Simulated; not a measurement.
# Ga: under pressure, part 2 of 4

The task, for Ga: put it under pressure.

DFT LDA, scalar-relativistic, plane waves, PAW. The steps go on from the part before.

## 4. Elastic constants at 3 GPa

Input file input.yaml:

```yaml
crystal:
  lattice:
    - [1.3360090228, -3.8679542834, -0.0201786259]
    - [1.3360090228, 3.8679542834, -0.0201786259]
    - [-0.1621626168, 0.0, 3.2222636228]
  atoms:
    - { symbol: Ga, position: [0.8664853072, 0.1335146928, 0.25] }
    - { symbol: Ga, position: [0.1335146928, 0.8664853072, 0.75] }
basis:
  ecutwfc: 420
kpoints:
  mp_grid: { grid: [16, 16, 12] }
hamiltonian:
  xc: lda
scf:
  occupations: { method: fermi_dirac, width: 0.15 }
output:
  forces: true
  stress: true
  eigenvalues: true
elastic:
  mode: relaxed_ion
  amplitude: 0.005
```

Command:

```bash
> dft run input.yaml --threads 1 --pin off --max-ram 3072MiB --backend cpu --events-out ev --progress --plain --runs-dir out
```

What it wrote:

```text
Warning: RAYON_NUM_THREADS=1 ignored (pool sized by the plan → 1); use --threads N
band count auto-derived: 18 (N_el = 26.0; filled up to band 13; 17 by the electrons, moments and atoms)
Engine: dft, aarch64-unknown-linux-gnu
Pseudopotentials: kind: paw
Pseudopotential: Ga, paw, valence charge 13, recommended cutoff 420 eV (normal), Ga.paw
Functional definition: SPW92
  exchange = slater_x
  correlation = pw_c
Crystal: 2 atoms, lattice volume = 33.278 Å³
Basis set: ecut = 420 eV, 659 PW (Γ)
Bands: 18, of which v1, the nominal top of the filled ones, is band 13 counted from 1 (12 counted from 0)
Symmetry: 4 space group operations
Space group: C2/c (ITA 15), of the structure as read, at distance tolerance 3.2e-5 Å
k-points: 826 of 3072
Non-local potential: Ga, projectors of the file, l = 0: 2, l = 1: 2, l = 2: 3, l = 3: 1
PAW form: soft (Blöchl's): semilocal exchange-correlation on the pseudo side does not see the compensation charge
PAW frozen core: Ga, regenerated for the run's functional, and the local potential with it (the file was generated under x = pbe(κ = 0.804, μ = 0.2195149727645171), c = pbe(β = 0.06672455060314922))
PAW one-centre angular grid: Ga, 590 points (default); XC on 64 Gauss nodes
Initial density: superposition of atomic densities (neutral atoms: chi_scale 0, normalization atom), corrected by the library's trained network
Initial wavefunctions: pseudopotential atomic-orbital guess
Functional: x = slater, c = lda
SCF iter   1: F=—  HF=-7413.929101 eV  |F-HF|=—  |Δ(HF+E_count)|=         —  Δρ=6.52e-3  dr2=5.10e-3  ethr=1.77e-3  ⟨swp⟩=5.0  Hψ=67239  notcnv=0
preconditioner: auto → Kerker (q_TF=auto, 2.618 Å⁻¹)  [metal: Δε(μ)=0.006 eV  Ē_g=18.780 eV  σ=0.150 eV  W_gap=0.01  n_scr=12 (ndim 8)  ℏωp=32.8 eV  f_vac=0.000  D(μ)=0.62/eV (n_scr^D=2)]
SCF iter   2: F=—  HF=-7413.927046 eV  |F-HF|=—  |Δ(HF+E_count)|=   2.05e-3  Δρ=3.55e-3  dr2=1.87e-3  ethr=1.96e-5  ⟨swp⟩=2.2  Hψ=30467  notcnv=0
SCF iter   3: F=—  HF=-7413.926647 eV  |F-HF|=—  |Δ(HF+E_count)|=   3.99e-4  Δρ=9.13e-4  dr2=1.56e-4  ethr=7.20e-6  ⟨swp⟩=1.0  Hψ=14824  notcnv=0
SCF iter   4: F=—  HF=-7413.926575 eV  |F-HF|=—  |Δ(HF+E_count)|=   7.17e-5  Δρ=3.65e-4  dr2=3.23e-5  ethr=6.00e-7  ⟨swp⟩=2.0  Hψ=23109  notcnv=0
SCF iter   5: F=—  HF=-7413.926573 eV  |F-HF|=—  |Δ(HF+E_count)|=   1.98e-6  Δρ=3.19e-4  dr2=1.30e-5  ethr=1.24e-7  ⟨swp⟩=2.0  Hψ=25623  notcnv=0
SCF iter   6: F=—  HF=-7413.926566 eV  |F-HF|=—  |Δ(HF+E_count)|=   7.09e-6  Δρ=1.58e-4  dr2=3.23e-6  ethr=5.00e-8  ⟨swp⟩=2.0  Hψ=23084  notcnv=0
SCF iter   7: F=—  HF=-7413.926565 eV  |F-HF|=—  |Δ(HF+E_count)|=   1.31e-6  Δρ=4.67e-5  dr2=3.19e-7  ethr=1.24e-8  ⟨swp⟩=2.0  Hψ=23084  notcnv=0
SCF iter   8: F=—  HF=-7413.926563 eV  |F-HF|=—  |Δ(HF+E_count)|=   1.90e-6  Δρ=5.80e-6  dr2=5.29e-9  ethr=1.23e-9  ⟨swp⟩=2.0  Hψ=23200  notcnv=0
SCF iter   9: F=—  HF=-7413.926563 eV  |F-HF|=—  |Δ(HF+E_count)|=   4.02e-9  Δρ=1.92e-7  dr2=1.08e-11  ethr=2.04e-11  ⟨swp⟩=2.0  Hψ=25336  notcnv=0
SCF iter  10: F=—  HF=-7413.926563 eV  |F-HF|=—  |Δ(HF+E_count)|=  9.09e-13  Δρ=3.85e-8  dr2=7.76e-13  ethr=4.17e-14 (applied; sched 1.00e-12)  ⟨swp⟩=2.1  Hψ=25203  notcnv=0  defer=26
SCF iter  11: F=-7413.926563 eV  HF=-7413.926563 eV  |F-HF|=0.00e0  |Δ(HF+E_count)|=  9.09e-13  Δρ=7.73e-9  dr2=2.04e-14  ethr=1.00e-12  ⟨swp⟩=4.2  Hψ=50510  notcnv=0
SCF 1 converged in 11 iterations: F = -7413.926563 eV  dr2 = 2.04e-14
relax step   1: F+E_penalty+E_count = -7413.92656311 eV  Δ(F+E_penalty+E_count) = +0.000e0 eV  max|allowed force component| = 3.550e-4 eV/Å  Δτ_max = 0.0000 Å  (11 SCF iters, accepted)
Initial density: handed on by an earlier stage of this run
Initial wavefunctions: pseudopotential atomic-orbital guess (no wavefunctions were taken with the density)
iter 1 solved again at ethr=3.46e-7 eV; its pass at ethr=3.10e-3 eV (dr2=8.99e-5 eV) is discarded
SCF iter   1: F=—  HF=-7413.926571 eV  |F-HF|=—  |Δ(HF+E_count)|=         —  Δρ=3.00e-4  dr2=1.83e-5  ethr=3.46e-7  ⟨swp⟩=2.4  Hψ=98090  notcnv=0
preconditioner: auto → Kerker (q_TF=auto, 2.618 Å⁻¹)  [metal: Δε(μ)=0.003 eV  Ē_g=18.798 eV  σ=0.150 eV  W_gap=0.01  n_scr=12 (ndim 8)  ℏωp=32.8 eV  f_vac=0.000  D(μ)=0.62/eV (n_scr^D=2)]
SCF iter   2: F=—  HF=-7413.926566 eV  |F-HF|=—  |Δ(HF+E_count)|=   4.64e-6  Δρ=1.51e-4  dr2=5.58e-6  ethr=7.03e-8  ⟨swp⟩=1.0  Hψ=14881  notcnv=0
SCF iter   3: F=—  HF=-7413.926564 eV  |F-HF|=—  |Δ(HF+E_count)|=   2.55e-6  Δρ=1.41e-5  dr2=7.27e-8  ethr=2.15e-8  ⟨swp⟩=2.0  Hψ=25464  notcnv=0
SCF iter   4: F=—  HF=-7413.926563 eV  |F-HF|=—  |Δ(HF+E_count)|=   7.06e-7  Δρ=3.03e-6  dr2=8.08e-9  ethr=2.80e-10  ⟨swp⟩=2.0  Hψ=17527  notcnv=0
SCF iter   5: F=—  HF=-7413.926563 eV  |F-HF|=—  |Δ(HF+E_count)|=   2.11e-9  Δρ=8.25e-7  dr2=2.43e-10  ethr=3.11e-11  ⟨swp⟩=2.0  Hψ=16567  notcnv=0
SCF iter   6: F=—  HF=-7413.926563 eV  |F-HF|=—  |Δ(HF+E_count)|=  8.00e-11  Δρ=6.23e-7  dr2=7.24e-11  ethr=9.34e-13 (applied; sched 1.00e-12)  ⟨swp⟩=2.0  Hψ=25765  notcnv=0
SCF iter   7: F=—  HF=-7413.926563 eV  |F-HF|=—  |Δ(HF+E_count)|=  1.04e-10  Δρ=1.66e-7  dr2=7.91e-12  ethr=2.78e-13 (applied; sched 1.00e-12)  ⟨swp⟩=2.0  Hψ=25623  notcnv=0
SCF iter   8: F=—  HF=-7413.926563 eV  |F-HF|=—  |Δ(HF+E_count)|=  1.82e-12  Δρ=2.44e-8  dr2=1.83e-13  ethr=3.04e-14 (applied; sched 1.00e-12)  ⟨swp⟩=2.1  Hψ=18083  notcnv=0
SCF iter   9: F=-7413.926563 eV  HF=-7413.926563 eV  |F-HF|=0.00e0  |Δ(HF+E_count)|=  1.82e-12  Δρ=5.97e-9  dr2=8.69e-15  ethr=1.00e-12  ⟨swp⟩=4.0  Hψ=49787  notcnv=0
SCF 2 converged in 9 iterations: F = -7413.926563 eV  dr2 = 8.69e-15
relax step   2: F+E_penalty+E_count = -7413.92656312 eV  Δ(F+E_penalty+E_count) = -1.032e-8 eV  max|allowed force component| = 8.253e-5 eV/Å  Δτ_max = 0.0000 Å  (9 SCF iters, accepted)
Initial wavefunctions: those handed on with the density
iter 1 solved again at ethr=1.00e-12 eV; its pass at ethr=3.10e-3 eV (dr2=3.21e-11 eV) is discarded
SCF iter   1: F=—  HF=-7413.926563 eV  |F-HF|=—  |Δ(HF+E_count)|=         —  Δρ=4.94e-7  dr2=8.49e-11  ethr=1.00e-12  ⟨swp⟩=2.0  Hψ=77459  notcnv=0
SCF iter   2: F=—  HF=-7413.926563 eV  |F-HF|=—  |Δ(HF+E_count)|=  1.46e-11  Δρ=2.83e-7  dr2=3.56e-11  ethr=3.27e-13 (applied; sched 1.00e-12)  ⟨swp⟩=1.0  Hψ=14824  notcnv=0
SCF iter   3: F=—  HF=-7413.926563 eV  |F-HF|=—  |Δ(HF+E_count)|=  1.00e-11  Δρ=5.18e-8  dr2=1.34e-12  ethr=1.37e-13 (applied; sched 1.00e-12)  ⟨swp⟩=2.4  Hψ=20741  notcnv=0
SCF iter   4: F=—  HF=-7413.926563 eV  |F-HF|=—  |Δ(HF+E_count)|=  9.09e-13  Δρ=3.25e-8  dr2=1.97e-13  ethr=5.16e-15 (applied; sched 1.00e-12)  ⟨swp⟩=2.0  Hψ=25552  notcnv=0
SCF iter   5: F=-7413.926563 eV  HF=-7413.926563 eV  |F-HF|=0.00e0  |Δ(HF+E_count)|=    0.00e0  Δρ=9.51e-9  dr2=1.86e-14  ethr=1.00e-12  ⟨swp⟩=4.5  Hψ=53239  notcnv=0
SCF 3 converged in 5 iterations: F = -7413.926563 eV  dr2 = 1.86e-14
relax step   3: F+E_penalty+E_count = -7413.92656312 eV  Δ(F+E_penalty+E_count) = -5.894e-10 eV  max|allowed force component| = 1.209e-8 eV/Å  Δτ_max = 0.0000 Å  (5 SCF iters, accepted)
[... from here on, the SCF cycles and remarks between the steps are left out ...]
relax step   1: F+E_penalty+E_count = -7413.91863304 eV  Δ(F+E_penalty+E_count) = +0.000e0 eV  max|allowed force component| = 3.329e-2 eV/Å  Δτ_max = 0.0000 Å  (11 SCF iters, accepted)
relax step   2: F+E_penalty+E_count = -7413.91872708 eV  Δ(F+E_penalty+E_count) = -9.404e-5 eV  max|allowed force component| = 6.807e-4 eV/Å  Δτ_max = 0.0029 Å  (9 SCF iters, accepted)
relax step   3: F+E_penalty+E_count = -7413.91872712 eV  Δ(F+E_penalty+E_count) = -3.922e-8 eV  max|allowed force component| = 1.455e-6 eV/Å  Δτ_max = 0.0001 Å  (6 SCF iters, accepted)
relax step   1: F+E_penalty+E_count = -7413.92302218 eV  Δ(F+E_penalty+E_count) = +0.000e0 eV  max|allowed force component| = 1.658e-2 eV/Å  Δτ_max = 0.0000 Å  (11 SCF iters, accepted)
relax step   2: F+E_penalty+E_count = -7413.92304574 eV  Δ(F+E_penalty+E_count) = -2.355e-5 eV  max|allowed force component| = 1.955e-4 eV/Å  Δτ_max = 0.0014 Å  (9 SCF iters, accepted)
relax step   3: F+E_penalty+E_count = -7413.92304574 eV  Δ(F+E_penalty+E_count) = -3.272e-9 eV  max|allowed force component| = 1.522e-7 eV/Å  Δτ_max = 0.0000 Å  (5 SCF iters, accepted)
relax step   1: F+E_penalty+E_count = -7413.92929945 eV  Δ(F+E_penalty+E_count) = +0.000e0 eV  max|allowed force component| = 1.650e-2 eV/Å  Δτ_max = 0.0000 Å  (11 SCF iters, accepted)
relax step   2: F+E_penalty+E_count = -7413.92932323 eV  Δ(F+E_penalty+E_count) = -2.378e-5 eV  max|allowed force component| = 3.555e-4 eV/Å  Δτ_max = 0.0014 Å  (9 SCF iters, accepted)
relax step   3: F+E_penalty+E_count = -7413.92932325 eV  Δ(F+E_penalty+E_count) = -1.107e-8 eV  max|allowed force component| = 4.218e-7 eV/Å  Δτ_max = 0.0000 Å  (6 SCF iters, accepted)
relax step   1: F+E_penalty+E_count = -7413.93128129 eV  Δ(F+E_penalty+E_count) = +0.000e0 eV  max|allowed force component| = 3.297e-2 eV/Å  Δτ_max = 0.0000 Å  (11 SCF iters, accepted)
relax step   2: F+E_penalty+E_count = -7413.93137738 eV  Δ(F+E_penalty+E_count) = -9.609e-5 eV  max|allowed force component| = 3.401e-4 eV/Å  Δτ_max = 0.0029 Å  (9 SCF iters, accepted)
SCF iter   1: F=—  HF=-7413.931377 eV  |F-HF|=—  |Δ(HF+E_count)|=         —  Δρ=2.06e-6  dr2=1.48e-9  ethr=5.69e-11  ⟨swp⟩=5.9  Hψ=78541  notcnv=0  defer=40
SCF iter   2: F=—  HF=-7413.931377 eV  |F-HF|=—  |Δ(HF+E_count)|=  2.62e-10  Δρ=1.20e-6  dr2=6.37e-10  ethr=5.69e-12  ⟨swp⟩=1.0  Hψ=21476  notcnv=0  defer=40
SCF iter   3: F=—  HF=-7413.931377 eV  |F-HF|=—  |Δ(HF+E_count)|=  1.82e-10  Δρ=2.19e-7  dr2=1.79e-11  ethr=2.45e-12  ⟨swp⟩=2.8  Hψ=23940  notcnv=0  defer=40
SCF iter   4: F=—  HF=-7413.931377 eV  |F-HF|=—  |Δ(HF+E_count)|=    0.00e0  Δρ=1.19e-7  dr2=2.66e-12  ethr=6.90e-14 (applied; sched 1.00e-12)  ⟨swp⟩=2.0  Hψ=25556  notcnv=0  defer=44
SCF iter   5: F=—  HF=-7413.931377 eV  |F-HF|=—  |Δ(HF+E_count)|=  3.64e-12  Δρ=2.93e-8  dr2=2.69e-13  ethr=1.02e-14 (applied; sched 1.00e-12)  ⟨swp⟩=2.0  Hψ=25549  notcnv=0  defer=44
SCF iter   6: F=-7413.931377 eV  HF=-7413.931377 eV  |F-HF|=0.00e0  |Δ(HF+E_count)|=    0.00e0  Δρ=9.22e-9  dr2=2.72e-14  ethr=1.00e-12  ⟨swp⟩=4.0  Hψ=50308  notcnv=0
SCF 19 converged in 6 iterations: F = -7413.931377 eV  dr2 = 2.72e-14
relax step   3: F+E_penalty+E_count = -7413.93137739 eV  Δ(F+E_penalty+E_count) = -1.026e-8 eV  max|allowed force component| = 7.934e-7 eV/Å  Δτ_max = 0.0000 Å  (6 SCF iters, accepted)
iter 1 solved again at ethr=1.00e-12 eV; its pass at ethr=3.10e-3 eV (dr2=6.92e-14 eV) is discarded
SCF iter   1: F=—  HF=-7413.931377 eV  |F-HF|=—  |Δ(HF+E_count)|=         —  Δρ=9.22e-9  dr2=2.72e-14  ethr=1.00e-12  ⟨swp⟩=2.0  Hψ=70697  notcnv=0
SCF iter   2: F=-7413.931377 eV  HF=-7413.931377 eV  |F-HF|=9.09e-13  |Δ(HF+E_count)|=  1.09e-11  Δρ=6.34e-9  dr2=1.38e-14  ethr=1.00e-12  ⟨swp⟩=4.0  Hψ=49786  notcnv=0
SCF 20 converged in 2 iterations: F = -7413.931377 eV  dr2 = 1.38e-14
iter 1 solved again at ethr=3.59e-4 eV; its pass at ethr=3.10e-3 eV (dr2=9.34e-2 eV) is discarded
SCF iter   1: F=—  HF=-7413.953061 eV  |F-HF|=—  |Δ(HF+E_count)|=         —  Δρ=3.27e-2  dr2=9.59e-2  ethr=3.59e-4  ⟨swp⟩=1.0  Hψ=86445  notcnv=0
preconditioner: auto → Kerker (q_TF=auto, 2.623 Å⁻¹)  [metal: Δε(μ)=0.011 eV  Ē_g=18.459 eV  σ=0.150 eV  W_gap=0.02  n_scr=12 (ndim 8)  ℏωp=33.0 eV  f_vac=0.000  D(μ)=0.61/eV (n_scr^D=2)]
Step cancelled. What follows is not a result of the run: it is the report of the last solve that finished, which converged after 2 SCF iterations.
Free energy (F): -7413.931377 eV
Harris-Foulkes:  -7413.931377 eV  (|F-HF|=9.09e-13)
Internal energy: -7413.883778 eV  (E = F + TS)
E sigma→0 (E₀):  -7413.907578 eV
Entropy (-TS):   -0.047600 eV (-23.800 meV/atom)
Fermi energy:    10.971439 eV
--- Per-component energies (eV) ---
  E_band       = -45.906251
  E_kinetic    = 233.463093
  E_local      = -3455.988561  (includes V_loc(G=0)·N_el)
  E_nonlocal   = 848.507432
  E_hartree    = 1632.469450
  E_xc         = -139.922360
  E_vxc        = -119.858782  (∫ρ·V_xc dr)
  E_paw        = -3819.312106  (= ΣΔE_a)
  E_vpaw       = -816.968063  (= ΣTr[D̂ρ^β])
  E_aug_tail   = -0.000268  (compensation charges beyond the density's cutoff)
  E_ewald      = -2716.557417
  E_core_change = 3.456960  (= ΣΔE_core)
  E_smearing   = -0.047600  (= −TS)
  E_closure    = 0.000000  (closes the sum)
  Σ components = -7413.931377   (vs F -7413.931377, Δ=0.00e0)
--- Forces (eV/Å), atoms counted from 1 ---
  atom   1  Ga     0.00000000     0.00000079    -0.00000000
  atom   2  Ga    -0.00000000    -0.00000079     0.00000000
  max |Σ_I F_I| component: 0.00e0 eV/Å
--- Stress (GPa, compression-positive) ---
        1.657886       0.000000      -0.051350
        0.000000       2.465908      -0.000000
       -0.051350      -0.000000       2.545815
  P = ⅓ Tr σ = 2.2232 GPa (22.232 kbar)
End of that report.
Error: SIGTERM received: cancelled by the caller after 1 completed SCF iterations
```

It took 9.6 min on 1 thread of Arm Neoverse V1, shared host.

It was stopped at the time limit.

(Continued in part 3 of 4.)
